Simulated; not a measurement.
# CdTe (P3_121): energy and pressure against volume

How does CdTe (P3_121) respond to strong compression and slight expansion?

Program: an electronic-structure code. Level of theory: DFT r²SCAN, scalar-relativistic, plane waves, PAW. These are calculated values, not measurements.

### 1 The structure to begin with

It takes space group P3_121 (No. 152, trigonal). Conventional cell: a = 4.565 Å, b = 4.565 Å, c = 10.439 Å, α = 90.00°, β = 90.00°, γ = 120.00°. Cd (site symmetry 2) is surrounded by 4 Te at 2.86 to 2.88 Å. Around Te (site symmetry 2) lie 4 Cd at 2.86 to 2.88 Å.

As a file:

```xyz
6
Lattice="4.5652 0.0000 0.0000 -2.2826 3.9536 0.0000 0.0000 0.0000 10.4388" Properties=species:S:1:pos:R:3 pbc="T T T"
Cd   -1.1287    1.9550    6.9592
Cd    1.1539    1.9986    0.0000
Cd    2.2574    0.0000    3.4796
Te   -1.1372    1.9697    1.7398
Te    1.1454    1.9839    5.2194
Te    2.2745    0.0000    8.6990
```

An earlier run at r²SCAN left this cell at 31.402 Å³/atom and 0.07 GPa (8×8×4 mesh).

### 2 Volume × 0.96

Input file input.yaml:

```yaml
crystal:
  lattice:
    - [4.5035458406, 0.0, 0.0]
    - [-2.2517729203, 3.900185105, 0.0]
    - [0.0, 0.0, 10.2977402195]
  atoms:
    - { symbol: Cd, position: [0.0, 0.4944847897, 0.6666666667] }
    - { symbol: Cd, position: [0.5055152103, 0.5055152103, 0.0] }
    - { symbol: Cd, position: [0.4944847897, 0.0, 0.3333333333] }
    - { symbol: Te, position: [0.0, 0.4982118267, 0.1666666667] }
    - { symbol: Te, position: [0.5017881733, 0.5017881733, 0.5] }
    - { symbol: Te, position: [0.4982118267, 0.0, 0.8333333333] }
basis:
  ecutwfc: 500
  ecutrho_ratio: 4
kpoints:
  mp_grid: { grid: [8, 8, 4] }
hamiltonian:
  xc: r2scan
scf:
  occupations: { method: gaussian, width: 0.05 }
output:
  forces: true
  stress: true
  eigenvalues: true
relax:
  f_tol: 0.01
  max_steps: 40
  cell: { stress_tol: 0.1, fix: [volume] }
```

Launch:

```console
> dft run input.yaml --threads 4 --pin off --max-ram 10240MiB --backend cpu --events-out ev --progress --plain --runs-dir out
```

What it wrote:

```text
Warning: RAYON_NUM_THREADS=4 ignored (pool sized by the plan → 4); use --threads N
Engine: dft, aarch64-unknown-linux-gnu
Pseudopotentials: kind: paw
Pseudopotential: Cd, paw, valence charge 20, recommended cutoff 500 eV (meta_gga), Cd.paw
Pseudopotential: Te, paw, valence charge 16, recommended cutoff 500 eV (meta_gga), Te.paw
Functional definition: r2SCAN
  parameter k0 = 0.174
  parameter k1 = 0.065
  parameter a1 = 4.9479
  exchange = r2scan_x(k0 = k0, k1 = k1, a1 = a1)
  correlation = r2scan_c
Crystal: 6 atoms, lattice volume = 180.876 Å³
Basis set: ecut = 500 eV, 4615 PW (Γ), exchange–correlation on 144×144×320 points (64 copies of the dense FFT grid, shifted against one another)
Bands: 65, of which v1, the nominal top of the filled ones, is band 54 counted from 1 (53 counted from 0)
Symmetry: 6 space group operations
Space group: P3121 (ITA 152), of the structure as read, at distance tolerance 5.7e-5 Å
k-points: 35 of 256 (time reversal used)
Non-local potential: Cd, projectors of the file, l = 0: 3, l = 1: 2, l = 2: 2, l = 3: 1
Non-local potential: Te, projectors of the file, l = 0: 2, l = 1: 2, l = 2: 2, l = 3: 2
PAW form: soft (Blöchl's): semilocal exchange-correlation on the pseudo side does not see the compensation charge
PAW frozen core: Cd, regenerated for the run's functional (the file was generated under x = pbe(κ = 0.804, μ = 0.2195149727645171), c = pbe(β = 0.06672455060314922))
PAW frozen core: Te, regenerated for the run's functional (the file was generated under x = pbe(κ = 0.804, μ = 0.2195149727645171), c = pbe(β = 0.06672455060314922))
PAW one-centre angular grid: Cd, 590 points (default); XC on 160 Gauss nodes
PAW one-centre angular grid: Te, 590 points (default); XC on 160 Gauss nodes
Initial density: superposition of atomic densities (neutral atoms: chi_scale 0, normalization atom), corrected by the library's trained network
Initial wavefunctions: pseudopotential atomic-orbital guess
Functional: x = r2scan, c = r2scan; τ floored in thin density (d = 2e-4 eV/Å³)
SCF iter   1: F=—  HF=-45791.762420 eV  |F-HF|=—  |Δ(HF+E_count)|=         —  Δρ=4.75e-3  dr2=2.18e-2  dr2_τ=3.16e-2  ethr=1.77e-3  ⟨swp⟩=7.4  Hψ=8956  notcnv=0  defer=38
preconditioner: auto → Resta (q_TF=auto, 2.504 Å⁻¹)  ε∞=3.9  [insulator: Δε(μ)=0.695 eV  Ē_g=11.951 eV  σ=0.050 eV  W_gap=1.00  n_scr=50 (ndim 8)  ℏωp=20.3 eV  f_vac=0.024  D(μ)=0.00/eV (n_scr^D=0)  ε∞_Penn≈3.9]
SCF iter   2: F=—  HF=-45791.786569 eV  |F-HF|=—  |Δ(HF+E_count)|=   2.41e-2  Δρ=2.66e-3  dr2=5.90e-3  dr2_τ=1.10e-3  ethr=2.02e-5  ⟨swp⟩=2.0  Hψ=3794  notcnv=0  defer=161
SCF iter   3: F=—  HF=-45791.789618 eV  |F-HF|=—  |Δ(HF+E_count)|=   3.05e-3  Δρ=5.22e-4  dr2=4.61e-4  dr2_τ=1.51e-5  ethr=5.47e-6  ⟨swp⟩=2.9  Hψ=3950  notcnv=0  defer=161
SCF iter   4: F=—  HF=-45791.789764 eV  |F-HF|=—  |Δ(HF+E_count)|=   1.46e-4  Δρ=1.04e-4  dr2=1.78e-5  dr2_τ=9.36e-7  ethr=4.27e-7  ⟨swp⟩=2.0  Hψ=3059  notcnv=0  defer=161
SCF iter   5: F=—  HF=-45791.789735 eV  |F-HF|=—  |Δ(HF+E_count)|=   2.89e-5  Δρ=4.21e-5  dr2=2.72e-6  dr2_τ=1.28e-7  ethr=1.65e-8  ⟨swp⟩=2.0  Hψ=3584  notcnv=0  defer=161
SCF iter   6: F=—  HF=-45791.789738 eV  |F-HF|=—  |Δ(HF+E_count)|=   2.80e-6  Δρ=8.01e-6  dr2=1.28e-7  dr2_τ=2.38e-9  ethr=2.52e-9  ⟨swp⟩=2.0  Hψ=3059  notcnv=0  defer=161
SCF iter   7: F=-45791.789738 eV  HF=-45791.789738 eV  |F-HF|=2.18e-9  |Δ(HF+E_count)|=   1.81e-7  Δρ=1.39e-6  dr2=3.42e-9  dr2_τ=6.86e-11  ethr=9.26e-11  ⟨swp⟩=11.0  Hψ=10327  notcnv=0
SCF 1 converged in 7 iterations: F = -45791.789738 eV  dr2 = 3.42e-9
relax step   1: F+E_penalty+E_count = -45791.78973796 eV  Δ(F+E_penalty+E_count) = +0.000e0 eV  max|allowed force component| = 1.786e-2 eV/Å  Δτ_max = 0.0000 Å  P = +2.123 GPa  Ω = 180.876 Å³  fix = [volume]  reactions: volume +2.123 GPa  (7 SCF iters, dr2 threshold 1.00e-7 eV, accepted)
Basis set: ecut = 500 eV, 4567 PW (Γ), exchange–correlation on 144×144×320 points (64 copies of the dense FFT grid, shifted against one another)
Initial density: handed on by an earlier stage of this run
Initial wavefunctions: those handed on with the density
iter 1 solved again at ethr=3.35e-7 eV; its pass at ethr=3.10e-3 eV (dr2=3.62e-4 eV) is discarded
SCF iter   1: F=—  HF=-45791.782133 eV  |F-HF|=—  |Δ(HF+E_count)|=         —  Δρ=4.59e-4  dr2=3.25e-4  dr2_τ=9.99e-3  ethr=3.35e-7  ⟨swp⟩=2.9  Hψ=11423  notcnv=0
preconditioner: auto → Resta (q_TF=auto, 2.504 Å⁻¹)  ε∞=3.9  [insulator: Δε(μ)=0.735 eV  Ē_g=11.903 eV  σ=0.050 eV  W_gap=1.00  n_scr=50 (ndim 8)  ℏωp=20.3 eV  f_vac=0.030  D(μ)=0.00/eV (n_scr^D=0)  ε∞_Penn≈3.9]
SCF iter   2: F=—  HF=-45791.791379 eV  |F-HF|=—  |Δ(HF+E_count)|=   9.25e-3  Δρ=2.95e-4  dr2=1.61e-4  dr2_τ=6.70e-6  ethr=3.01e-7  ⟨swp⟩=2.7  Hψ=4318  notcnv=0
SCF iter   3: F=—  HF=-45791.791413 eV  |F-HF|=—  |Δ(HF+E_count)|=   3.43e-5  Δρ=1.36e-4  dr2=3.92e-5  dr2_τ=1.39e-6  ethr=1.49e-7  ⟨swp⟩=2.9  Hψ=3487  notcnv=0
SCF iter   4: F=—  HF=-45791.791395 eV  |F-HF|=—  |Δ(HF+E_count)|=   1.83e-5  Δρ=7.40e-5  dr2=1.09e-5  dr2_τ=3.57e-7  ethr=3.63e-8  ⟨swp⟩=2.0  Hψ=2710  notcnv=0
SCF iter   5: F=—  HF=-45791.791397 eV  |F-HF|=—  |Δ(HF+E_count)|=   2.44e-6  Δρ=1.97e-5  dr2=8.06e-7  dr2_τ=2.34e-8  ethr=1.01e-8  ⟨swp⟩=2.3  Hψ=3260  notcnv=0
SCF iter   6: F=-45791.791397 eV  HF=-45791.791397 eV  |F-HF|=7.71e-9  |Δ(HF+E_count)|=   2.11e-7  Δρ=6.27e-6  dr2=7.05e-8  dr2_τ=1.72e-9  ethr=1.47e-10  ⟨swp⟩=4.8  Hψ=9503  notcnv=0
SCF 2 converged in 6 iterations: F = -45791.791397 eV  dr2 = 7.05e-8
relax step   2: F+E_penalty+E_count = -45791.79139726 eV  Δ(F+E_penalty+E_count) = -1.659e-3 eV  max|allowed force component| = 1.385e-2 eV/Å  Δτ_max = 0.0091 Å  P = +2.071 GPa  Ω = 180.876 Å³  fix = [volume]  reactions: volume +2.071 GPa  (6 SCF iters, dr2 threshold 1.59e-7 eV, accepted)
iter 1 solved again at ethr=4.66e-8 eV; its pass at ethr=3.10e-3 eV (dr2=5.03e-5 eV) is discarded
SCF iter   1: F=—  HF=-45791.791040 eV  |F-HF|=—  |Δ(HF+E_count)|=         —  Δρ=1.64e-4  dr2=5.49e-5  dr2_τ=8.63e-4  ethr=4.66e-8  ⟨swp⟩=3.9  Hψ=10473  notcnv=0
preconditioner: auto → Resta (q_TF=auto, 2.504 Å⁻¹)  ε∞=3.9  [insulator: Δε(μ)=0.729 eV  Ē_g=11.903 eV  σ=0.050 eV  W_gap=1.00  n_scr=50 (ndim 8)  ℏωp=20.3 eV  f_vac=0.030  D(μ)=0.00/eV (n_scr^D=0)  ε∞_Penn≈3.9]
SCF iter   2: F=—  HF=-45791.791498 eV  |F-HF|=—  |Δ(HF+E_count)|=   4.58e-4  Δρ=8.40e-5  dr2=8.92e-6  dr2_τ=5.06e-7  ethr=4.66e-8  ⟨swp⟩=2.0  Hψ=4166  notcnv=0
SCF iter   3: F=—  HF=-45791.791487 eV  |F-HF|=—  |Δ(HF+E_count)|=   1.17e-5  Δρ=2.81e-5  dr2=9.57e-7  dr2_τ=5.64e-8  ethr=8.26e-9  ⟨swp⟩=2.0  Hψ=3745  notcnv=0
SCF iter   4: F=—  HF=-45791.791487 eV  |F-HF|=—  |Δ(HF+E_count)|=   4.61e-7  Δρ=7.77e-6  dr2=1.23e-7  dr2_τ=3.22e-9  ethr=8.86e-10  ⟨swp⟩=2.0  Hψ=3192  notcnv=0
SCF iter   5: F=-45791.791487 eV  HF=-45791.791487 eV  |F-HF|=3.49e-9  |Δ(HF+E_count)|=   7.98e-8  Δρ=1.89e-6  dr2=9.17e-9  dr2_τ=2.39e-10  ethr=1.11e-11  ⟨swp⟩=3.5  Hψ=8754  notcnv=0
SCF 3 converged in 5 iterations: F = -45791.791487 eV  dr2 = 9.17e-9
relax step   3: F+E_penalty+E_count = -45791.79148705 eV  Δ(F+E_penalty+E_count) = -8.980e-5 eV  max|allowed force component| = 1.920e-3 eV/Å  Δτ_max = 0.0044 Å  P = +2.072 GPa  Ω = 180.876 Å³  energy of the carried Pulay correction = -8.006e-18 eV  fix = [volume]  reactions: volume +2.072 GPa  (5 SCF iters, dr2 threshold 1.20e-8 eV, accepted)
Initial wavefunctions: pseudopotential atomic-orbital guess (no wavefunctions were taken with the density)
iter 1 solved again at ethr=1.77e-7 eV; its pass at ethr=3.10e-3 eV (dr2=1.91e-4 eV) is discarded
SCF iter   1: F=—  HF=-45791.791480 eV  |F-HF|=—  |Δ(HF+E_count)|=         —  Δρ=1.05e-5  dr2=2.81e-8  dr2_τ=4.95e-7  ethr=1.77e-7  ⟨swp⟩=4.0  Hψ=14962  notcnv=0
eigensolver tolerance schedule: the retry pair's looser diagonalisation over-reported the residual by 6810.75 of it (diagonalisation noise at 0.64 of the residual, at the tolerance the schedule requests for it); recorded, not acted on — ethr = c·dr2/N_el stays at c = 1.0e-1
SCF iter   2: F=—  HF=-45791.791475 eV  |F-HF|=—  |Δ(HF+E_count)|=   4.56e-6  Δρ=5.40e-6  dr2=8.54e-9  dr2_τ=1.26e-8  ethr=2.60e-11  ⟨swp⟩=4.0  Hψ=5353  notcnv=0
SCF iter   3: F=—  HF=-45791.791476 eV  |F-HF|=—  |Δ(HF+E_count)|=   1.50e-7  Δρ=1.04e-6  dr2=1.16e-9  dr2_τ=2.60e-10  ethr=7.91e-12  ⟨swp⟩=2.0  Hψ=4165  notcnv=0
SCF iter   4: F=-45791.791476 eV  HF=-45791.791476 eV  |F-HF|=2.04e-10  |Δ(HF+E_count)|=  9.53e-10  Δρ=3.05e-7  dr2=1.54e-10  dr2_τ=1.18e-11  ethr=1.00e-12  ⟨swp⟩=7.1  Hψ=8867  notcnv=0
SCF 4 converged in 4 iterations: F = -45791.791476 eV  dr2 = 1.54e-10
relax step   4: F+E_penalty+E_count = -45791.79147561 eV  Δ(F+E_penalty+E_count) = +1.145e-5 eV  max|allowed force component| = 1.915e-3 eV/Å  Δτ_max = 0.0000 Å  P = +2.072 GPa  Ω = 180.876 Å³  fix = [volume]  reactions: volume +2.072 GPa  stress off target by 2.06e-3 GPa on what of the cell is left free  SCF on the basis re-selected at this cell (its energy is not comparable with the rows above)  (4 SCF iters)
basis re-selected at this cell: Δ(F+E_penalty+E_count) = +1.145e-5 eV, ΔP = +0.000 GPa vs the last step (what re-selecting the basis moved, of the pressure what is left beyond the Pulay correction that the steps carried, after the strain that the cell walked since its last selection, with what the two solves' SCF thresholds leave and, on support functions, any second-order correction that the steps lacked; it is no measure of the basis error at this ecutwfc). This SCF's stress stands 2.06e-3 GPa from its target on what of the cell is left free (relax.cell.stress_tol is 1.00e-1 GPa) and its largest allowed force component is 1.91e-3 eV/Å (relax.f_tol is 1.00e-2 eV/Å): within both
SCF converged after 4 iterations
Free energy (F): -45791.791476 eV
Harris-Foulkes:  -45791.791476 eV  (|F-HF|=2.04e-10)
Internal energy: -45791.791476 eV  (E = F + TS)
E sigma→0 (E₀):  -45791.791476 eV
Fermi energy:    9.507617 eV
--- Per-component energies (eV) ---
  E_band       = -2310.720768
  E_kinetic    = 2059.029061
  E_local      = -14736.801697  (includes V_loc(G=0)·N_el)
  E_nonlocal   = -827.047739
  E_hartree    = 7527.749183
  E_xc         = -851.462927
  E_vxc        = -1073.758720  (∫ρ·V_xc dr)
  E_paw        = -26378.723333  (= ΣΔE_a)
  E_vpaw       = -2859.966375  (= ΣTr[D̂ρ^β])
  E_aug_tail   = -0.000095  (compensation charges beyond the density's cutoff)
  E_vtau       = 72.326827  (kinetic-family band-sum trace: ∫τ·v_τ [+ j·A + Jᵃ·Aᵃ] dr)
  E_ewald      = -12583.694182
  E_core_change = -0.839746  (= ΣΔE_core)
  E_smearing   = -0.000000  (= −TS)
  E_closure    = 0.000000  (closes the sum)
  Σ components = -45791.791476   (vs F -45791.791476, Δ=0.00e0)
--- Forces (eV/Å), atoms counted from 1 ---
  atom   1  Cd     0.00011212    -0.00019420    -0.00000000
  atom   2  Cd     0.00011212     0.00019420     0.00000000
  atom   3  Cd    -0.00022425     0.00000000    -0.00000000
  atom   4  Te     0.00095731    -0.00165810    -0.00000000
  atom   5  Te     0.00095731     0.00165810     0.00000000
  atom   6  Te    -0.00191461     0.00000000    -0.00000000
  max |Σ_I F_I| component: 2.97e-17 eV/Å
--- Stress (GPa, compression-positive) ---
        2.073074      -0.000000       0.000000
       -0.000000       2.073074      -0.000000
        0.000000      -0.000000       2.069979
  P = ⅓ Tr σ = 2.0720 GPa (20.720 kbar)
--- Band table (eV; the first three rows and the last of 35) ---
  k-point 0: bands = ["-96.1938", "-96.1937", "-96.1937", "-56.3575", "-56.3575", "-56.3575", "-56.3428", "-56.3427", "-56.3427", "-56.3391", "-56.3391", "-56.3388", "-27.9600", "-27.9600", "-27.9583", "-27.9459", "-27.9458", "-27.9458", "-27.9157", "-27.9157", "-27.9154", "-27.8979", "-27.8969", "-27.8969", "-27.8877", "-27.8866", "-27.8866", "-2.9707", "-2.2786", "-2.2786", "0.0971", "0.0971", "0.2620", "0.2788", "0.2788", "0.3367", "0.3513", "0.3772", "0.3772", "0.3942", "0.4068", "0.4068", "0.4644", "0.5772", "0.5772", "4.9306", "4.9306", "7.1383", "8.4789", "8.4789", "8.5374", "8.5374", "8.6633", "8.9437", "9.8722", "12.1309", "12.1309", "13.7618", "13.7618", "14.4349", "14.4349", "15.5167", "15.8528", "16.0797", "16.1528"]
  k-point 1: bands = ["-96.1938", "-96.1938", "-96.1938", "-56.3575", "-56.3575", "-56.3575", "-56.3428", "-56.3428", "-56.3427", "-56.3391", "-56.3390", "-56.3388", "-27.9604", "-27.9595", "-27.9585", "-27.9459", "-27.9458", "-27.9457", "-27.9158", "-27.9156", "-27.9154", "-27.8978", "-27.8973", "-27.8967", "-27.8876", "-27.8870", "-27.8863", "-2.9161", "-2.5313", "-2.0759", "0.0447", "0.1720", "0.2620", "0.2646", "0.2852", "0.3128", "0.3544", "0.3694", "0.3827", "0.3835", "0.3915", "0.4334", "0.4704", "0.5217", "0.6555", "4.2432", "5.8915", "7.2473", "8.0171", "8.1440", "8.4666", "8.5206", "8.6395", "8.9686", "10.5728", "11.9145", "12.1880", "13.3887", "14.2122", "14.3634", "15.0298", "15.1668", "15.5507", "15.7086", "15.8946"]
  k-point 2: bands = ["-96.1938", "-96.1938", "-96.1938", "-56.3575", "-56.3575", "-56.3575", "-56.3428", "-56.3428", "-56.3427", "-56.3392", "-56.3389", "-56.3389", "-27.9606", "-27.9589", "-27.9589", "-27.9459", "-27.9459", "-27.9457", "-27.9159", "-27.9155", "-27.9155", "-27.8976", "-27.8976", "-27.8966", "-27.8874", "-27.8874", "-27.8862", "-2.7606", "-2.7606", "-1.9975", "0.0260", "0.2514", "0.2514", "0.2540", "0.2741", "0.2741", "0.3610", "0.3610", "0.3843", "0.3843", "0.3846", "0.4430", "0.4890", "0.4890", "0.6991", "3.9848", "6.9996", "6.9996", "7.5583", "7.5583", "8.4644", "8.5810", "8.5810", "9.1430", "11.3933", "11.3933", "12.1963", "13.2626", "14.4103", "14.5138", "15.1193", "15.1193", "15.6858", "15.6858", "15.8829"]
  k-point 34: bands = ["-96.1938", "-96.1938", "-96.1938", "-56.3576", "-56.3576", "-56.3575", "-56.3429", "-56.3428", "-56.3428", "-56.3390", "-56.3390", "-56.3389", "-27.9604", "-27.9602", "-27.9587", "-27.9453", "-27.9452", "-27.9451", "-27.9152", "-27.9151", "-27.9149", "-27.8979", "-27.8973", "-27.8972", "-27.8867", "-27.8864", "-27.8861", "-2.1998", "-2.1616", "-2.1504", "0.1124", "0.2810", "0.2901", "0.3042", "0.3298", "0.3420", "0.3598", "0.4065", "0.4219", "0.4387", "0.4396", "0.4567", "0.7432", "0.9570", "1.0269", "4.0968", "4.7571", "5.5530", "6.1050", "6.2819", "6.2955", "6.6248", "7.5024", "8.3877", "11.8078", "11.9911", "12.1173", "13.5552", "13.6667", "13.8773", "14.9316", "15.2915", "16.3129", "16.4213", "16.9210"]
--- Relaxed structure (3 steps of the walk, 3 accepted, 1 SCFs on fresh bases) ---
  F+E_penalty+E_count = -45791.79147561 eV   max|allowed force component| = 1.915e-3 eV/Å   (the final SCF, on the basis selected at the relaxed cell)
  cell:  # Å, volume = 180.8763 Å³
    - [4.486379864858019, 0.0, 2.2090662865334936e-18]
    - [-2.2431899324290097, 3.8853189339940424, -1.1045331432667474e-18]
    - [5.051217763011187e-18, -1.402755011931071e-33, 10.376694274931058]
  atoms:
    - { symbol: Cd, position: [1.1027170206528855e-16, 0.4945464072796104, 0.6666666666666665] }
    - { symbol: Cd, position: [0.5054535927203898, 0.5054535927203897, -1.727296501108791e-21] }
    - { symbol: Cd, position: [0.4945464072796102, -7.412996346156163e-20, 0.33333333333333326] }
    - { symbol: Te, position: [-5.56988013305646e-17, 0.49716909255674596, 0.1666666666666666] }
    - { symbol: Te, position: [0.5028309074432541, 0.5028309074432542, 0.49999999999999994] }
    - { symbol: Te, position: [0.4971690925567461, -7.412996346156162e-20, 0.8333333333333333] }
```

It took 63 s on 4 threads of Arm Neoverse V2, shared host; peak memory 1.1 GiB.

Step by step:

| step | energy from step 1 (meV/atom) | largest force component (eV/Å) | pressure (GPa) | volume (Å³/atom) |
| --- | --- | --- | --- | --- |
| 1 | 0.0 | 0.018 | 2.12 | 30.146 |
| 2 | -0.3 | 0.014 | 2.07 | 30.146 |
| 3 | -0.3 | 0.002 | 2.07 | 30.146 |
| 4 | -0.3 | 0.002 | 2.07 | 30.146 |

Step 1 is the start. Step 4 repeats the geometry before it on a plane-wave basis chosen anew for the final cell, which leaves the energy as it was.

Result: volume 30.146 Å³/atom, pressure 2.07 GPa, gap on the mesh 0.73 eV.

[end of part 1 of 4]
